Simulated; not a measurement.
**CO2: short molecular dynamics**

Aim: for CO2, follow short trajectories in a supercell.

Program: an electronic-structure code. Level of theory: DFT LDA, scalar-relativistic, plane waves, PAW. These are calculated values, not measurements.

## Step 1: Starting point

It takes space group P4_2/mnm (No. 136, tetragonal). The conventional cell has a = 4.227 Å, b = 4.227 Å, c = 4.688 Å, α = 90.00°, β = 90.00°, γ = 90.00°. Around C (site symmetry mmm) lie 2 O at 1.17 Å. Around O (site symmetry m2m) lie 1 C at 1.17 Å.

As a file:

```cif
data_structure
_symmetry_space_group_name_H-M 'P4_2/mnm'
_symmetry_Int_Tables_number 136
_cell_length_a 4.2272
_cell_length_b 4.2272
_cell_length_c 4.6878
_cell_angle_alpha 90.000
_cell_angle_beta 90.000
_cell_angle_gamma 90.000
_cell_volume 83.77
loop_
_atom_site_label
_atom_site_type_symbol
_atom_site_symmetry_multiplicity
_atom_site_Wyckoff_symbol
_atom_site_fract_x
_atom_site_fract_y
_atom_site_fract_z
_atom_site_occupancy
C1 C 2 a 0.50000 0.50000 0.50000 1
O1 O 4 f 0.30483 0.69517 0.50000 1
```

The structure comes from the Materials Project (structure only).

## Step 2: Probe: one point at the start

The input, input.yaml:

```yaml
crystal:
  lattice:
    - [4.22721279, 0.0, 0.0]
    - [0.0, 4.22721279, 0.0]
    - [0.0, 0.0, 4.68777159]
  atoms:
    - { symbol: C, position: [0.5, 0.5, 0.5] }
    - { symbol: C, position: [0.0, 0.0, 0.0] }
    - { symbol: O, position: [0.30482686, 0.69517314, 0.5] }
    - { symbol: O, position: [0.69517314, 0.30482686, 0.5] }
    - { symbol: O, position: [0.19517314, 0.19517314, 0.0] }
    - { symbol: O, position: [0.80482686, 0.80482686, 0.0] }
basis:
  ecutwfc: 420
kpoints:
  mp_grid: { grid: [4, 4, 4] }
hamiltonian:
  xc: lda
scf:
  occupations: { method: gaussian, width: 0.1 }
output:
  forces: true
  stress: true
  eigenvalues: true
```

Output, shortened:

```text
Warning: RAYON_NUM_THREADS=4 ignored (pool sized by the plan → 4); use --threads N
[...]
Pseudopotentials: kind: paw
Pseudopotential: C, paw, valence charge 4, recommended cutoff 420 eV (normal), C.paw
Pseudopotential: O, paw, valence charge 6, recommended cutoff 420 eV (normal), O.paw
Functional definition: SPW92
[...]
Crystal: 6 atoms, lattice volume = 83.767 Å³
Basis set: ecut = 420 eV, 1643 PW (Γ)
Bands: 22, of which v1, the nominal top of the filled ones, is band 16 counted from 1 (15 counted from 0)
Symmetry: 16 space group operations
Space group: P42/mnm (ITA 136), of the structure as read, at distance tolerance 4.4e-5 Å
k-points: 18 of 64
[...]
SCF iter   1: F=—  HF=-2704.016943 eV  |F-HF|=—  |Δ(HF+E_count)|=         —  Δρ=1.40e-2  dr2=1.32e-1  ethr=1.77e-3  ⟨swp⟩=5.7  Hψ=1888  notcnv=0
[...]
SCF iter   7: F=-2703.981046 eV  HF=-2703.981046 eV  |F-HF|=1.24e-9  |Δ(HF+E_count)|=   2.23e-8  Δρ=1.81e-6  dr2=2.22e-9  ethr=3.13e-10  ⟨swp⟩=7.0  Hψ=1567  notcnv=0
[...]
SCF converged after 7 iterations
Free energy (F): -2703.981046 eV
[...]
E sigma→0 (E₀):  -2703.981046 eV
Fermi energy:    1.329574 eV
[...]
--- Forces (eV/Å), atoms counted from 1 ---
  atom   1  C      0.00000000    -0.00000000    -0.00000000
  atom   2  C      0.00000000    -0.00000000    -0.00000000
  atom   3  O      0.40995052    -0.40995052     0.00000000
  atom   4  O     -0.40995052     0.40995052    -0.00000000
  atom   5  O     -0.40995052    -0.40995052    -0.00000000
  atom   6  O      0.40995052     0.40995052     0.00000000
[...]
--- Stress (GPa, compression-positive) ---
       -3.594443       0.000000       0.000000
        0.000000      -3.594443       0.000000
        0.000000       0.000000      -1.404651
  P = ⅓ Tr σ = -2.8645 GPa (-28.645 kbar)
--- Band table (eV; the first three rows and the last of 18) ---
  k-point 0: bands = ["-22.3061", "-21.9875", "-21.1424", "-21.1424", "-7.3234", "-6.9724", "-6.7347", "-6.1064", "-6.1064", "-5.3519", "-5.3519", "-5.2931", "-3.2679", "-2.3826", "-2.3046", "-2.3046", "4.4735", "5.5296", "5.9682", "5.9682", "7.1652"]
[...]
```

It took 1.5 s on 4 threads of an Arm CPU, shared host; peak memory 0.33 GiB.

No relaxation comes first: the listed cell is the starting point.

## Step 3: Reference: the perfect supercell

The input, input.yaml:

```yaml
crystal:
  lattice:
    - [4.22721279, -4.22721279, 0.0]
    - [0.0, 4.22721279, -4.68777159]
    - [4.22721279, 4.22721279, 4.68777159]
  atoms:
    - { symbol: C, position: [1.0, 0.0, 0.5] }
    - { symbol: C, position: [0.6666666667, 0.3333333333, 0.8333333333] }
    - { symbol: C, position: [0.3333333333, 0.6666666667, 0.1666666667] }
    - { symbol: C, position: [0.0, 0.0, 0.0] }
    - { symbol: C, position: [0.6666666667, 0.3333333333, 0.3333333333] }
    - { symbol: C, position: [0.3333333333, 0.6666666667, 0.6666666667] }
    - { symbol: O, position: [0.80482686, 0.0, 0.5] }
    - { symbol: O, position: [0.4714935267, 0.3333333333, 0.8333333333] }
    - { symbol: O, position: [0.1381601933, 0.6666666667, 0.1666666667] }
    - { symbol: O, position: [0.19517314, 0.0, 0.5] }
    - { symbol: O, position: [0.8618398067, 0.3333333333, 0.8333333333] }
    - { symbol: O, position: [0.5285064733, 0.6666666667, 0.1666666667] }
    - { symbol: O, position: [0.0650577133, 0.1301154267, 0.1301154267] }
    - { symbol: O, position: [0.73172438, 0.46344876, 0.46344876] }
    - { symbol: O, position: [0.3983910467, 0.7967820933, 0.7967820933] }
    - { symbol: O, position: [0.26827562, 0.53655124, 0.53655124] }
    - { symbol: O, position: [0.9349422867, 0.8698845733, 0.8698845733] }
    - { symbol: O, position: [0.6016089533, 0.2032179067, 0.2032179067] }
  symmetry: { detect: false }
basis:
  ecutwfc: 420
kpoints:
  mp_grid: { grid: [2, 2, 2], shift: [0.5, 0.5, 0.5] }
hamiltonian:
  xc: lda
scf:
  occupations: { method: gaussian, width: 0.1 }
output:
  forces: true
  stress: true
  eigenvalues: true
```

Output, shortened:

```text
Warning: RAYON_NUM_THREADS=4 ignored (pool sized by the plan → 4); use --threads N
[...]
[... 4 set-up lines as earlier in the session ...]
[...]
Crystal: 18 atoms, lattice volume = 251.302 Å³
Basis set: ecut = 420 eV, 4909 PW (Γ)
Bands: 66, of which v1, the nominal top of the filled ones, is band 48 counted from 1 (47 counted from 0)
Symmetry: 1 space group operations
k-points: 4 of 8 (time reversal used)
[...]
SCF iter   1: F=—  HF=-8112.051461 eV  |F-HF|=—  |Δ(HF+E_count)|=         —  Δρ=1.38e-2  dr2=3.90e-1  ethr=1.77e-3  ⟨swp⟩=8.0  Hψ=1203  notcnv=0
[...]
SCF iter   8: F=-8111.945691 eV  HF=-8111.945691 eV  |F-HF|=5.85e-9  |Δ(HF+E_count)|=   9.41e-8  Δρ=4.60e-6  dr2=3.48e-8  ethr=1.04e-10  ⟨swp⟩=7.8  Hψ=1194  notcnv=0
[...]
SCF converged after 8 iterations
Free energy (F): -8111.945691 eV
[...]
E sigma→0 (E₀):  -8111.945691 eV
Fermi energy:    1.586857 eV
[...]
--- Forces (eV/Å), atoms counted from 1 ---
  atom   1  C      0.00001417    -0.00001423     0.00000000
  atom   2  C      0.00001915    -0.00002028    -0.00000134
  atom   3  C     -0.00002525     0.00002657     0.00000113
  atom   4  C      0.00001079     0.00000995    -0.00000005
  atom   5  C      0.00002382     0.00002288    -0.00000028
  atom   6  C     -0.00000142     0.00000042     0.00000013
  atom   7  O      0.40911106    -0.40947071    -0.00015578
  atom   8  O      0.40911462    -0.40946972    -0.00015647
[...]
--- Stress (GPa, compression-positive) ---
       -3.596659      -0.002371      -0.003561
       -0.002371      -3.591102      -0.001053
       -0.003561      -0.001053      -1.429348
  P = ⅓ Tr σ = -2.8724 GPa (-28.724 kbar)
--- Band table (eV) ---
[...]
```

It took 3.2 s on 4 threads of an Arm CPU, shared host; peak memory 0.53 GiB.

## Step 4: Molecular dynamics, 1500 K

70 steps of 2 fs with a Langevin thermostat, velocities drawn for 1500 K, at 1.05 times the reference volume.

input.yaml: that of step 3 with these lines changed.

```diff
@@ -2,5 +2,5 @@
   lattice:
-    - [4.22721279, -4.22721279, 0.0]
-    - [0.0, 4.22721279, -4.68777159]
-    - [4.22721279, 4.22721279, 4.68777159]
+    - [4.2965236792, -4.2965236792, 0.0]
+    - [0.0, 4.2965236792, -4.7646339657]
+    - [4.2965236792, 4.2965236792, 4.7646339657]
   atoms:
@@ -24,3 +24,2 @@
     - { symbol: O, position: [0.6016089533, 0.2032179067, 0.2032179067] }
-  symmetry: { detect: false }
 basis:
@@ -32,3 +31,5 @@
 scf:
-  occupations: { method: gaussian, width: 0.1 }
+  occupations: { method: fermi_dirac, width: 0.1293 }
+  lower_state_search: "off"
+  convergence: { dr2_threshold: 1.0e-07 }
 output:
@@ -36,2 +37,9 @@
   stress: true
-  eigenvalues: true
+md:
+  timestep: 2.0
+  n_steps: 70
+  ensemble: nvt_langevin
+  temperature: 1500.0
+  friction: 0.02
+  initial_velocities: maxwell_boltzmann
+  seed: 49791
```

Output, shortened:

```text
Warning: md: disabling space-group detection — thermal motion breaks the input geometry's symmetry, so no spatial operation reduces the k-mesh or symmetrises the density; time reversal is kept, so that k and −k are solved as one point where they differ and the mesh holds both, and exact [...]
Warning: output.stress: scf.convergence.dr2_threshold = 1e-7 eV (the SCF's general default) is looser than the 1.8e-9 eV advised for a printed stress (1e-10 eV for each atom of the cell: 18). What an SCF threshold leaves in a stress goes as its square root, and in the free energy as the [...]
Warning: RAYON_NUM_THREADS=4 ignored (pool sized by the plan → 4); use --threads N
band count auto-derived: 67, from the close of a first SCF at 66 (N_el = 96.0; filled up to band 48; 66 by the electrons, moments and atoms)
[...]
[... 4 set-up lines as earlier in the session ...]
[...]
Crystal: 18 atoms, lattice volume = 263.867 Å³
Basis set: ecut = 420 eV, 5147 PW (Γ)
[...]
SCF iter   1: F=—  HF=-8111.603395 eV  |F-HF|=—  |Δ(HF+E_count)|=         —  Δρ=1.32e-2  dr2=3.77e-1  ethr=1.77e-3  ⟨swp⟩=7.5  Hψ=1176  notcnv=0
[...]
SCF 1, on 66 bands, converged in 8 iterations: F = -8111.501490 eV; the run's SCF on all bands comes behind
Bands: 67, of which v1, the nominal top of the filled ones, is band 48 counted from 1 (47 counted from 0)
[...]
NSCF: frozen V_eff on 4 k-points
md step     0: t =     0.00 fs  T =  1416.7 K  F+E_penalty+E_count = -8111.50149051 eV  E_kin = 3.296130 eV  P_inst = -6.8533 GPa  (10 SCF iters)
[...]
md step     4: t =     8.00 fs  T =  1171.2 K  F+E_penalty+E_count = -8110.67128875 eV  E_kin = 2.724995 eV  P_inst = -0.0552 GPa  (9 SCF iters)
[...]
md step     8: t =    16.00 fs  T =   982.3 K  F+E_penalty+E_count = -8110.12548891 eV  E_kin = 2.285591 eV  P_inst = 4.3672 GPa  (9 SCF iters)
[...]
md step    12: t =    24.00 fs  T =  1465.8 K  F+E_penalty+E_count = -8110.76389169 eV  E_kin = 3.410365 eV  P_inst = -1.1451 GPa  (9 SCF iters)
[...]
md step    16: t =    32.00 fs  T =  1196.7 K  F+E_penalty+E_count = -8110.32580797 eV  E_kin = 2.784235 eV  P_inst = -3.2465 GPa  (9 SCF iters)
md step    17: t =    34.00 fs  T =  1143.6 K  F+E_penalty+E_count = -8110.42938162 eV  E_kin = 2.660862 eV  P_inst = -1.1561 GPa  (10 SCF iters)
md step    18: t =    36.00 fs  T =  1080.8 K  F+E_penalty+E_count = -8110.33207139 eV  E_kin = 2.514693 eV  P_inst = 2.0559 GPa  (9 SCF iters)
```

## Step 5: The output, continued: Langevin dynamics at 1500 K, volume x 1.05

Output, continued, shortened:

```text
md step    19: t =    38.00 fs  T =   926.8 K  F+E_penalty+E_count = -8109.91226477 eV  E_kin = 2.156419 eV  P_inst = 5.4958 GPa  (9 SCF iters)
[...]
md step    32: t =    64.00 fs  T =  1106.1 K  F+E_penalty+E_count = -8109.19164974 eV  E_kin = 2.573530 eV  P_inst = 9.6486 GPa  (9 SCF iters)
[...]
md step    45: t =    90.00 fs  T =  1030.7 K  F+E_penalty+E_count = -8109.73564131 eV  E_kin = 2.398072 eV  P_inst = 7.6315 GPa  (9 SCF iters)
[...]
md step    58: t =   116.00 fs  T =  1032.9 K  F+E_penalty+E_count = -8109.19490915 eV  E_kin = 2.403202 eV  P_inst = 8.2278 GPa  (9 SCF iters)
[...]
md step    69: t =   138.00 fs  T =  1671.7 K  F+E_penalty+E_count = -8109.05603531 eV  E_kin = 3.889626 eV  P_inst = 5.6365 GPa  (9 SCF iters)
[...]
md step    70: t =   140.00 fs  T =  1693.5 K  F+E_penalty+E_count = -8109.16476150 eV  E_kin = 3.940337 eV  P_inst = 8.9139 GPa  (10 SCF iters)
[...]
SCF converged after 10 iterations
Free energy (F): -8109.164761 eV
[...]
E sigma→0 (E₀):  -8109.164761 eV
Fermi energy:    0.980379 eV
[...]
--- Forces (eV/Å), atoms counted from 1 ---
  atom   1  C     -1.73160487     1.60704456     0.01822655
  atom   2  C      0.64487974    -0.15126275    -0.02995269
  atom   3  C      3.40593697    -3.90463674     0.52179093
  atom   4  C     -4.38134419    -5.72032203    -0.62128878
  atom   5  C     -3.95798000     1.32237823     0.33993930
  atom   6  C      0.13499106     2.17254502    -2.66789645
  atom   7  O      0.63311234     0.41320285     0.31451473
  atom   8  O     -2.41126127     2.04437332    -1.44920344
[...]
--- Stress (GPa, compression-positive) ---
        9.887983      -1.170720       4.194752
       -1.170719       9.281860      -1.532234
        4.194752      -1.532234       2.786651
  P = ⅓ Tr σ = 7.3188 GPa (73.188 kbar)
--- Band table (eV) ---
[...]
--- MD trajectory: 70 steps, t = 0.0 → 140.0 fs ---
  final state: T = 1693.5 K   F+E_penalty+E_count = -8109.16476150 eV   E_kin = 3.940337 eV
```

Wall time 4 min (4 threads of an Arm CPU, shared host); peak memory 0.62 GiB.

## Step 6: The trajectory in numbers

One row in 3; energies are changes from the first frame, and the pressure holds the kinetic part:

```
time (fs)  T (K)  potential (meV/atom)  pressure (GPa)
      0.0   1417                   0.0            -6.9
      6.0   1542                  32.1            -2.3
     12.0   1219                  60.1             3.5
     18.0   1242                  58.9             3.6
     24.0   1466                  41.0            -1.1
     30.0   1226                  66.4            -4.3
     36.0   1081                  65.0             2.1
     42.0   1042                  82.2             8.7
     48.0   1199                  69.0             1.5
     54.0    969                 127.4            -5.1
     60.0   1210                 108.9             1.7
     66.0   1035                 137.5            12.2
     72.0   1285                 103.0             3.7
     78.0   1247                 122.2            -4.8
     84.0   1332                  77.1             0.5
     90.0   1031                  98.1             7.6
     96.0   1109                 100.3             2.3
    102.0   1008                 125.5            -3.3
    108.0   1053                 123.7             1.5
    114.0    939                 132.7             8.2
    120.0   1206                 112.4             5.3
    126.0   1230                 117.0            -2.3
    132.0   1370                 147.1            -4.0
    138.0   1672                 135.9             5.6
```

Pair distribution functions g(r) over the second half, up to half the cell's height:

```
r (Å)   C-O  O-O
 1.05   0.4  0.0
 1.15  21.2  0.0
 1.25   4.2  0.0
 1.35   0.0  0.0
 1.45   0.0  0.0
 1.55   0.0  0.0
 1.65   0.0  0.0
 1.75   0.0  0.0
 1.85   0.0  0.0
 1.95   0.0  0.0
 2.05   0.0  0.0
 2.15   0.0  0.0
 2.25   0.0  1.5
 2.35   0.0  2.4
 2.45   0.0  0.9
 2.55   0.3  0.9
```

(Continued in part 2 of 2.)
